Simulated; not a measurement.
**CrCuO4 (Cmcm): magnetic orders compared**

Aim: compare the state of CrCuO4 (Cmcm) with parallel moments with one other state at the same geometry.

Computed with an electronic-structure code (DFT PBE+U (U_eff = 4 eV on Cu 3d), scalar-relativistic, plane waves, PAW, unless a step's input says otherwise).

The runs add the D3(BJ) dispersion term to the functional named.

### Step 1. The structure to begin with

It takes space group Cmcm (No. 63, orthorhombic). The conventional cell has a = 5.449 Å, b = 8.944 Å, c = 5.923 Å, α = 90.00°, β = 90.00°, γ = 90.00°. Cr (site symmetry m2m) is surrounded by 4 O at 1.60 to 1.73 Å. Cu (site symmetry 2/m) has 4 O at 1.98 Å as nearest neighbours. Around O (site symmetry m) lie 1 Cr at 1.73 Å and 2 Cu at 1.98 Å. O (site symmetry m) is surrounded by 1 Cr at 1.60 Å.

As a file:

```xyz
12
Lattice="2.7246 -4.4722 0.0000 2.7246 4.4722 0.0000 0.0000 0.0000 5.9229" Properties=species:S:1:pos:R:3 pbc="T T T"
Cr    2.7246   -1.1713    1.4807
Cr    2.7246    1.1713    4.4422
Cu    0.0000    0.0000    2.9614
Cu    0.0000    0.0000    0.0000
O     4.1442    0.1782    4.4422
O     1.3049   -0.1782    1.4807
O     4.1442   -0.1782    1.4807
O     1.3049    0.1782    4.4422
O     2.7246    2.0911    5.7464
O     2.7246   -2.0911    2.7850
O     2.7246    2.0911    3.1379
O     2.7246   -2.0911    0.1765
```

An earlier run at PBE+U (U_eff = 4 eV on Cu 3d) left this cell at 12.028 Å³/atom and -0.03 GPa (4×4×4 mesh).

### Step 2. Coarse mesh, to find the state of the open shells

The input, input.yaml:

```yaml
crystal:
  lattice:
    - [2.7245738818, -4.4721950425, 0.0]
    - [2.7245738818, 4.4721950425, 0.0]
    - [0.0, 0.0, 5.9228924135]
  atoms:
    - { symbol: Cr, position: [0.6309538352, 0.3690461648, 0.25] }
    - { symbol: Cr, position: [0.3690461648, 0.6309538352, 0.75] }
    - { symbol: Cu, position: [0.0, 0.0, 0.5], spin: 1.0 }
    - { symbol: Cu, position: [0.0, 0.0, 0.0], spin: -1.0 }
    - { symbol: O, position: [0.740605074, 0.78045689, 0.75] }
    - { symbol: O, position: [0.259394926, 0.21954311, 0.25] }
    - { symbol: O, position: [0.78045689, 0.740605074, 0.25] }
    - { symbol: O, position: [0.21954311, 0.259394926, 0.75] }
    - { symbol: O, position: [0.2662102083, 0.7337897917, 0.970206729] }
    - { symbol: O, position: [0.7337897917, 0.2662102083, 0.470206729] }
    - { symbol: O, position: [0.2662102083, 0.7337897917, 0.529793271] }
    - { symbol: O, position: [0.7337897917, 0.2662102083, 0.029793271] }
basis:
  ecutwfc: 420
  ecutrho_ratio: 4
kpoints:
  mp_grid: { grid: [3, 3, 3] }
hamiltonian:
  xc: pbe
  hubbard: { sites: [{ species: Cu, l: d, u_eff: 4.0 }] }
  dispersion: d3bj
scf:
  occupations: { method: gaussian, width: 0.05 }
output:
  forces: true
  stress: true
  eigenvalues: true
  populations: true
  hubbard: { sites: [{ species: Cu, l: d }] }
magnetization:
  spin_polarized: true
```

On the command line:

```bash
$ dft run input.yaml --threads 8 --pin off --max-ram 22528MiB --backend cpu --events-out ev --progress --plain --runs-dir out
```

Log:

```text
Warning: RAYON_NUM_THREADS=8 ignored (pool sized by the plan → 8); use --threads N
Cr: projections on atomic orbitals take those of the free atom [Ne] 3s2 3p6 3d5 4s1, of charge +0.00 (hamiltonian.pseudopotentials.projection_atoms); the dataset's partial waves leave at most 7.0e-7 of an orbital's norm unspanned inside its sphere
Cu: projections on atomic orbitals take those of the free atom [Ne] 3s2 3p6 3d10 4s1, of charge +0.00 (hamiltonian.pseudopotentials.projection_atoms); the dataset's partial waves leave at most 2.0e-6 of an orbital's norm unspanned inside its sphere
O: projections on atomic orbitals take those of the free atom [He] 2s2 2p4, of charge +0.00 (hamiltonian.pseudopotentials.projection_atoms); the dataset's partial waves leave at most 1.9e-8 of an orbital's norm unspanned inside its sphere
Engine: dft, x86_64-unknown-linux-gnu
Pseudopotentials: kind: paw
Pseudopotential: Cr, paw, valence charge 14, recommended cutoff 420 eV (normal), Cr.paw
Pseudopotential: Cu, paw, valence charge 19, recommended cutoff 420 eV (normal), Cu.paw
Pseudopotential: O, paw, valence charge 6, recommended cutoff 420 eV (normal), O.paw
Functional definition: PBE
  parameter kappa = 0.804
  parameter beta = 0.06672455060314922
  exchange = pbe_x(kappa = kappa, mu = beta*pi^2/3)
  correlation = pbe_c(beta = beta)
Crystal: 12 atoms, lattice volume = 144.339 Å³
Basis set: ecut = 420 eV, 2813 PW (Γ), exchange–correlation on 72×72×80 points (8 copies of the dense FFT grid, shifted against one another)
Bands: 70, of which v1, the nominal top of the filled ones, is band 57 counted from 1 (56 counted from 0)
Symmetry: 4 space group operations
Space group: C2/m (ITA 12), of the structure as read, at distance tolerance 5.2e-5 Å
Magnetic group: BNS 63.463 (UNI 561), of the structure as read, at distance tolerance 5.2e-5 Å
k-points: 10 of 27
Non-local potential: Cr, projectors of the file, l = 0: 3, l = 1: 2, l = 2: 3, l = 3: 1
Non-local potential: Cu, projectors of the file, l = 0: 3, l = 1: 2, l = 2: 3, l = 3: 1
Non-local potential: O, projectors of the file, l = 0: 2, l = 1: 2, l = 2: 1
PAW form: soft (Blöchl's): semilocal exchange-correlation on the pseudo side does not see the compensation charge
PAW one-centre angular grid: Cr, 590 points (default); XC on 64 Gauss nodes
PAW one-centre angular grid: Cu, 590 points (default); XC on 64 Gauss nodes
PAW one-centre angular grid: O, 110 points (default); XC on 64 Gauss nodes
Initial density: superposition of atomic densities (chi_scale 0.1, normalization cell, long waves kept (reshape's long-wave potential 0.07 eV rms))
Starting moments: Σ|m| = 2 μB on 2 of 12 sites
Starting magnetic order: altermagnet, d-wave, planar spin-momentum locking; spin-degenerate planes through Γ normal to [0 0 1], [1 -1 0] of the run's lattice
Initial wavefunctions: pseudopotential atomic-orbital guess
Functional: x = pbe(κ = 0.804, μ = 0.2195149727645171), c = pbe(β = 0.06672455060314922)
SCF iter   1: F=—  HF=-24543.437325 eV  |F-HF|=—  |Δ(HF+E_count)|=         —  Δρ=7.57e-2 (↑7.57e-2 ↓7.57e-2)  dr2=2.04e1  dr2_m=2.82e0  M=0.000 μB ∫|m|=0.790 μB  β_m=0.30  ethr=3.10e-3  ⟨swp⟩=5.5  Hψ=4584  notcnv=0  defer=60
preconditioner: auto → Kerker (q_TF=auto, 2.623 Å⁻¹)  [metal: Δε(μ)=0.039 eV  Ē_g=10.547 eV  σ=0.050 eV  W_gap=0.42  n_scr=44 (ndim 8)  ℏωp=28.0 eV  f_vac=0.054  D(μ)=12.46/eV (n_scr^D=148)]
spin=Collinear: Kerker preconditioning applied to the charge; magnetization (m = ρ↑ − ρ↓) channel mixes plain (no charge-response kernel on spin).
SCF iter   2: F=—  HF=-24541.404993 eV  |F-HF|=—  |Δ(HF+E_count)|=    2.03e0  Δρ=2.97e-2 (↑2.97e-2 ↓2.97e-2)  dr2=2.09e0  dr2_m=4.38e-1  M=-0.000 μB ∫|m|=1.417 μB  β_m=0.30  ethr=3.10e-3  ⟨swp⟩=3.0  Hψ=2826  notcnv=0  defer=158
preconditioner: auto → Resta (q_TF=auto, 2.623 Å⁻¹)  ε∞=9.4  [insulator: Δε(μ)=0.201 eV  Ē_g=9.629 eV  σ=0.050 eV  W_gap=1.00  n_scr=44 (ndim 8)  ℏωp=28.0 eV  f_vac=0.057  D(μ)=0.06/eV (n_scr^D=0)  ε∞_Penn≈9.4]
spin=Collinear: Resta preconditioning applied to the charge; magnetization (m = ρ↑ − ρ↓) channel mixes plain (no charge-response kernel on spin).
SCF iter   3: F=—  HF=-24541.546401 eV  |F-HF|=—  |Δ(HF+E_count)|=   1.41e-1  Δρ=2.09e-2 (↑2.09e-2 ↓2.09e-2)  dr2=1.19e0  dr2_m=1.53e-1  M=-0.000 μB ∫|m|=1.551 μB  β_m=0.30  ethr=1.84e-3  ⟨swp⟩=2.1  Hψ=1914  notcnv=0  defer=156
SCF iter   4: F=—  HF=-24541.766266 eV  |F-HF|=—  |Δ(HF+E_count)|=   2.20e-1  Δρ=1.25e-2 (↑1.25e-2 ↓1.25e-2)  dr2=4.00e-1  dr2_m=5.96e-2  M=0.000 μB ∫|m|=1.643 μB  β_m=1.00  ethr=1.04e-3  ⟨swp⟩=2.3  Hψ=2186  notcnv=0  defer=156
SCF iter   5: F=—  HF=-24542.014227 eV  |F-HF|=—  |Δ(HF+E_count)|=   2.48e-1  Δρ=6.82e-3 (↑6.82e-3 ↓6.82e-3)  dr2=1.16e-1  dr2_m=2.25e-2  M=0.000 μB ∫|m|=1.782 μB  β_m=1.00  ethr=3.51e-4  ⟨swp⟩=2.5  Hψ=2486  notcnv=0  defer=156
SCF iter   6: F=—  HF=-24542.129081 eV  |F-HF|=—  |Δ(HF+E_count)|=   1.15e-1  Δρ=6.44e-3 (↑6.44e-3 ↓6.44e-3)  dr2=1.59e-1  dr2_m=8.10e-3  M=0.000 μB ∫|m|=1.831 μB  β_m=1.00  ethr=1.02e-4  ⟨swp⟩=2.0  Hψ=1520  notcnv=0  defer=156
SCF iter   7: F=—  HF=-24542.195086 eV  |F-HF|=—  |Δ(HF+E_count)|=   6.60e-2  Δρ=4.97e-3 (↑4.97e-3 ↓4.96e-3)  dr2=6.17e-2  dr2_m=4.17e-3  M=0.000 μB ∫|m|=1.799 μB  β_m=0.30  ethr=1.02e-4  ⟨swp⟩=2.0  Hψ=2488  notcnv=0  defer=156
SCF iter   8: F=—  HF=-24542.209901 eV  |F-HF|=—  |Δ(HF+E_count)|=   1.48e-2  Δρ=1.28e-3 (↑1.28e-3 ↓1.28e-3)  dr2=2.52e-3  dr2_m=7.31e-4  M=0.000 μB ∫|m|=1.833 μB  β_m=1.00  ethr=5.42e-5  ⟨swp⟩=2.0  Hψ=2864  notcnv=0  defer=156
SCF iter   9: F=—  HF=-24542.243662 eV  |F-HF|=—  |Δ(HF+E_count)|=   3.38e-2  Δρ=1.23e-3 (↑1.23e-3 ↓1.23e-3)  dr2=3.68e-3  dr2_m=1.13e-3  M=0.000 μB ∫|m|=1.846 μB  β_m=1.00  ethr=2.21e-6  ⟨swp⟩=2.0  Hψ=2436  notcnv=0  defer=156
SCF iter  10: F=—  HF=-24542.262243 eV  |F-HF|=—  |Δ(HF+E_count)|=   1.86e-2  Δρ=1.17e-3 (↑1.17e-3 ↓1.17e-3)  dr2=4.74e-3  dr2_m=4.34e-4  M=0.000 μB ∫|m|=1.853 μB  β_m=1.00  ethr=2.21e-6  ⟨swp⟩=2.0  Hψ=2384  notcnv=0  defer=156
[... 6 lines left out ...]
spin-set hold released at iteration 15 (site moments' squared step at or under half its running peak, from the soft ceiling on): the magnetisation degrees of freedom join the quasi-Newton model from the next iteration; the mixer history was flushed
[... 6 lines left out ...]
SCF iter  22: F=—  HF=-24542.292528 eV  |F-HF|=—  |Δ(HF+E_count)|=   1.67e-7  Δρ=9.16e-6 (↑9.14e-6 ↓9.16e-6)  dr2=4.73e-7  dr2_m=4.25e-8  M=0.000 μB ∫|m|=1.874 μB  β_m=0.76  ethr=5.90e-9  ⟨swp⟩=2.0  Hψ=1902  notcnv=0  defer=156
SCF iter  23: F=—  HF=-24542.292528 eV  |F-HF|=—  |Δ(HF+E_count)|=   5.94e-8  Δρ=5.04e-6 (↑5.04e-6 ↓5.02e-6)  dr2=1.66e-7  dr2_m=4.50e-9  M=0.000 μB ∫|m|=1.874 μB  β_m=0.88  ethr=4.15e-10  ⟨swp⟩=2.1  Hψ=1865  notcnv=0  defer=156
iter 24 met the thresholds in force, and the SCF goes on: an eigenvalue changes by 0.58 meV, over its tolerance of 0.50 meV (output.eigenvalues, Limitations)
SCF iter  24: F=-24542.292528 eV  HF=-24542.292528 eV  |F-HF|=1.38e-8  |Δ(HF+E_count)|=   3.81e-8  Δρ=2.23e-6 (↑2.17e-6 ↓2.23e-6)  dr2=3.04e-8  dr2_m=1.62e-10  M=0.000 μB ∫|m|=1.874 μB  β_m=0.89  ethr=8.77e-11  ⟨swp⟩=9.8  Hψ=5290  notcnv=0
iter 25 met the thresholds in force, and the SCF goes on: an eigenvalue changes by 0.99 meV, over its tolerance of 0.50 meV (output.eigenvalues, Limitations)
SCF iter  25: F=-24542.292528 eV  HF=-24542.292528 eV  |F-HF|=3.46e-8  |Δ(HF+E_count)|=   1.02e-8  Δρ=3.48e-6 (↑3.09e-6 ↓3.48e-6)  dr2=3.56e-8  dr2_m=3.16e-9  M=0.000 μB ∫|m|=1.874 μB  β_m=1.00  ethr=2.67e-11  ⟨swp⟩=2.0  Hψ=4049  notcnv=0
Mixer restart at iter 25: flushing history
SCF iter  26: F=-24542.292528 eV  HF=-24542.292528 eV  |F-HF|=8.55e-7  |Δ(HF+E_count)|=   1.33e-7  Δρ=1.39e-5 (↑1.25e-5 ↓1.39e-5)  dr2=7.82e-7  dr2_m=2.49e-8  M=0.000 μB ∫|m|=1.874 μB  β_m=1.00  ethr=2.67e-11  ⟨swp⟩=3.0  Hψ=2545  notcnv=0  κ⁻¹=1.0e0(r=1)
SCF iter  27: F=-24542.292528 eV  HF=-24542.292528 eV  |F-HF|=1.81e-7  |Δ(HF+E_count)|=   1.21e-7  Δρ=5.32e-6 (↑5.31e-6 ↓5.32e-6)  dr2=1.88e-7  dr2_m=1.46e-10  M=0.000 μB ∫|m|=1.874 μB  β_m=1.00  ethr=2.67e-11  ⟨swp⟩=3.0  Hψ=2514  notcnv=0  κ⁻¹=4.3e-2(r=2)
SCF iter  28: F=-24542.292528 eV  HF=-24542.292528 eV  |F-HF|=1.26e-9  |Δ(HF+E_count)|=   1.74e-8  Δρ=7.52e-7 (↑6.11e-7 ↓7.52e-7)  dr2=1.93e-9  dr2_m=1.27e-10  M=0.000 μB ∫|m|=1.874 μB  ethr=2.67e-11  ⟨swp⟩=3.0  Hψ=3403  notcnv=0
SCF 1 converged in 28 iterations: F = -24542.292528 eV  dr2 = 1.93e-9
SCF converged after 28 iterations
an eigenvalue changed by more than its tolerance at an iteration that met the thresholds in force, so the SCF went on 2 times, its first undamped step at iteration 25: the last check found none over its tolerance
Magnetization: 0.0000 μB (57.0000 up, 57.0000 down)
Absolute magnetization: 1.8693 μB (∫|ρ↑−ρ↓|, with the PAW one-centre terms)
Spin contamination: 0.9742 ħ² per cell (⟨S²⟩ above its minimum at these occupations)
Per-site moments (μB) at R_I (Å): [(5.426316587564672e-9, 0.6583398184562224), (5.426316498012112e-9, 0.6583398184562221), (0.6477959184999005, 0.8174449636353108), (-0.6477967371870436, 0.8174449636353108), (1.312210362895132e-7, 0.7146698129256381), (1.3122103625330698e-7, 0.7146698129256385), (1.3122103630259535e-7, 0.7146698129256381), (1.312210361630491e-7, 0.7146698129256385), (-0.033323951156311635, 0.6583398184562226), (0.03332399323786952, 0.6583398184562224), (0.03332399323786963, 0.6583398184562221), (-0.0333239511563117, 0.6583398184562224)]
Free energy (F): -24542.292528 eV
Harris-Foulkes:  -24542.292528 eV  (|F-HF|=1.26e-9)
Internal energy: -24542.292528 eV  (E = F + TS)
E sigma→0 (E₀):  -24542.292528 eV
Fermi energy:    6.283292 eV
--- Per-component energies (eV) ---
  E_band       = -1906.378698
  E_kinetic    = 2658.843326
  E_local      = -18358.835894  (includes V_loc(G=0)·N_el)
  E_nonlocal   = 1316.109395
  E_hartree    = 7742.403741
  E_xc         = -1037.918990
  E_vxc        = -1325.744049  (∫ρ·V_xc dr)
  E_hubbard    = 1.275298  (on-site DFT+U / exact-exchange correction)
  E_vhub       = -34.607928  (the Hubbard potential's part of the band-sum identity)
  E_paw        = -6967.905986  (= ΣΔE_a)
  E_vpaw       = -1646.965942  (= ΣTr[D̂ρ^β])
  E_aug_tail   = 0.020678  (compensation charges beyond the density's cutoff)
  E_ewald      = -9893.989263
  E_disp       = -2.294833  (pairwise vdW)
  E_smearing   = -0.000000  (= −TS)
  E_closure    = -0.000000  (closes the sum)
  Σ components = -24542.292528   (vs F -24542.292528, Δ=0.00e0)
--- Forces (eV/Å), atoms counted from 1 ---
  atom   1  Cr     0.00000000    -0.04618071     0.00000133
  atom   2  Cr     0.00000000     0.04618071    -0.00000133
  atom   3  Cu     0.00000000     0.00000000     0.00000000
  atom   4  Cu     0.00000000     0.00000000     0.00000000
  atom   5  O      0.07642053     0.00290757     0.00000045
  atom   6  O     -0.07642053    -0.00290757    -0.00000045
  atom   7  O      0.07642053    -0.00290757    -0.00000045
  atom   8  O     -0.07642053     0.00290757     0.00000045
  atom   9  O      0.00000000    -0.01303604    -0.00109015
  atom  10  O      0.00000000     0.01303422    -0.00108826
  atom  11  O      0.00000000    -0.01303422     0.00108826
  atom  12  O      0.00000000     0.01303604     0.00109015
  max |Σ_I F_I| component: 1.39e-17 eV/Å
--- Stress (GPa, compression-positive) ---
       -0.053549       0.000000       0.000000
        0.000000       0.031782      -0.000007
        0.000000      -0.000007       0.220622
  P = ⅓ Tr σ = 0.0663 GPa (0.663 kbar)
--- Band table (eV; the first three rows and the last of 20) ---
  k-point 0 ↑: bands = ["-106.2493", "-105.3789", "-66.5872", "-66.5869", "-64.0585", "-64.0420", "-62.9504", "-62.9341", "-62.6933", "-62.3854", "-38.1212", "-38.1178", "-38.0132", "-38.0113", "-37.8907", "-37.8906", "-12.2374", "-11.5329", "-11.2223", "-11.1469", "-11.0866", "-10.9773", "-10.8647", "-10.5872", "-0.3106", "-0.0797", "0.1545", "0.9427", "1.0359", "1.2755", "1.3099", "1.3603", "1.3617", "1.5568", "1.7992", "2.0394", "2.0425", "2.0922", "2.3837", "2.5162", "2.6149", "2.7277", "2.7481", "3.1503", "3.4094", "3.4639", "3.5982", "3.6792", "3.8970", "4.1838", "4.2594", "4.2961", "4.3293", "4.7571", "5.0142", "5.0172", "5.5249", "6.9548", "7.6308", "8.3328", "8.5764", "8.6897", "9.6792", "9.9290", "9.9580", "9.9612", "10.0853", "10.4903", "11.4611", "15.5839"]
  k-point 1 ↑: bands = ["-106.2491", "-105.3787", "-66.5871", "-66.5870", "-64.0586", "-64.0420", "-62.9505", "-62.9341", "-62.6933", "-62.3855", "-38.1203", "-38.1187", "-38.0127", "-38.0117", "-37.8907", "-37.8906", "-12.0875", "-11.7452", "-11.2243", "-11.1460", "-11.0602", "-10.9924", "-10.7779", "-10.6392", "-0.1606", "-0.0253", "0.6098", "0.6874", "1.1090", "1.1866", "1.2167", "1.3073", "1.3445", "1.5946", "1.6420", "1.7781", "2.0209", "2.2248", "2.2852", "2.3208", "2.6684", "2.6832", "2.9019", "3.0548", "3.3248", "3.3466", "3.6504", "3.7985", "3.9625", "4.0617", "4.2057", "4.3448", "4.7349", "4.8847", "4.9931", "5.0686", "5.3400", "6.9079", "7.8578", "8.2133", "8.4926", "8.6117", "9.7431", "9.8469", "9.9055", "10.0094", "10.0632", "10.1939", "12.3872", "14.2695"]
  k-point 2 ↑: bands = ["-106.2493", "-105.3789", "-66.5872", "-66.5871", "-64.0585", "-64.0420", "-62.9504", "-62.9341", "-62.6933", "-62.3855", "-38.1208", "-38.1181", "-38.0130", "-38.0115", "-37.8910", "-37.8904", "-12.0152", "-11.4689", "-11.4511", "-11.2590", "-11.0146", "-10.9189", "-10.8828", "-10.6890", "-0.3736", "-0.0361", "0.1827", "0.8427", "1.0628", "1.1624", "1.1967", "1.3208", "1.4271", "1.6939", "1.9561", "2.1417", "2.2415", "2.3473", "2.4596", "2.5119", "2.5761", "2.6608", "2.7575", "2.8988", "3.2671", "3.3939", "3.4232", "3.7639", "3.8848", "4.0048", "4.2777", "4.3390", "4.5270", "4.6046", "5.0770", "5.3256", "5.4195", "7.2732", "8.0313", "8.1496", "8.3637", "8.4486", "9.1250", "9.2932", "9.8975", "10.0648", "10.0972", "10.6297", "12.7673", "14.7073"]
  k-point 9 ↓: bands = ["-106.2491", "-105.3787", "-66.5873", "-66.5871", "-64.0586", "-64.0420", "-62.9505", "-62.9341", "-62.6933", "-62.3855", "-38.1201", "-38.1189", "-38.0126", "-38.0119", "-37.8909", "-37.8905", "-11.9593", "-11.7014", "-11.2248", "-11.1538", "-11.1460", "-11.0568", "-10.7934", "-10.6501", "-0.1528", "-0.0936", "0.3907", "0.6118", "0.8992", "1.1379", "1.2753", "1.3460", "1.3470", "1.5256", "1.6747", "1.9890", "2.0358", "2.1228", "2.3005", "2.4709", "2.5771", "2.8273", "3.0185", "3.0865", "3.1853", "3.4624", "3.6209", "3.7758", "4.0630", "4.1031", "4.1717", "4.2090", "4.8995", "4.9182", "4.9480", "5.2968", "5.5025", "7.0615", "8.0972", "8.1399", "8.2821", "8.6353", "9.5857", "9.6537", "9.7527", "9.8850", "9.9963", "10.1842", "13.4057", "14.7505"]
Occupation matrices written to <dir>
--- Löwdin populations: 12 sites ---
  site symbol       q [e]    m [muB]
     0     Cr     12.6871     0.0000
     1     Cr     12.6871     0.0000
     2     Cu     17.7740     0.6016
     3     Cu     17.7740    -0.6016
     4      O      6.7052     0.0000
     5      O      6.7052     0.0000
     6      O      6.7052     0.0000
     7      O      6.7052     0.0000
     8      O      6.4284    -0.0484
     9      O      6.4284     0.0484
    10      O      6.4284     0.0484
    11      O      6.4284    -0.0484
  spilling = 0.004765 (of n_electrons = 114.000000)
--- Occupation matrices: 2 shells (run DFT+U table (all-electron-ortho-atomic); ε = 1.53e-2) ---
  Cu2 d_3D: site group C2h (2/m)
  Cu2 d_3D up     Tr n = 4.9496  λ = 0.981 0.984 0.994 0.995 0.996  [5× z2 0.20 Ag(0.60)]
  Cu2 d_3D dn     Tr n = 4.3401  λ = 0.375 0.981 0.994 0.995 0.996  [xz 0.98 Bg(1.00) | 4× z2 0.25 Ag(0.75)]
  Cu3 d_3D: site group C2h (2/m)
  Cu3 d_3D up     Tr n = 4.3401  λ = 0.375 0.981 0.994 0.995 0.996  [xz 0.98 Bg(1.00) | 4× z2 0.25 Ag(0.75)]
  Cu3 d_3D dn     Tr n = 4.9496  λ = 0.981 0.984 0.994 0.995 0.996  [5× z2 0.20 Ag(0.60)]
  Tr n, λ and their labels are of the run-group-symmetrised matrices; stabiliser: 8 of 16 elements of G0×{1,Θ} (closed), max defect 9.8e-7 at τ = 3.2e-3
```

Wall time 10 s (8 threads of Intel Xeon at 2.70GHz, shared host); peak memory 0.97 GiB.

This gives: volume 12.028 Å³/atom, pressure 0.07 GPa, mesh gap 1.25 eV, moments in the atoms' spheres Cu 0.65, -0.65 μB.

(Continued in part 2 of 3.)
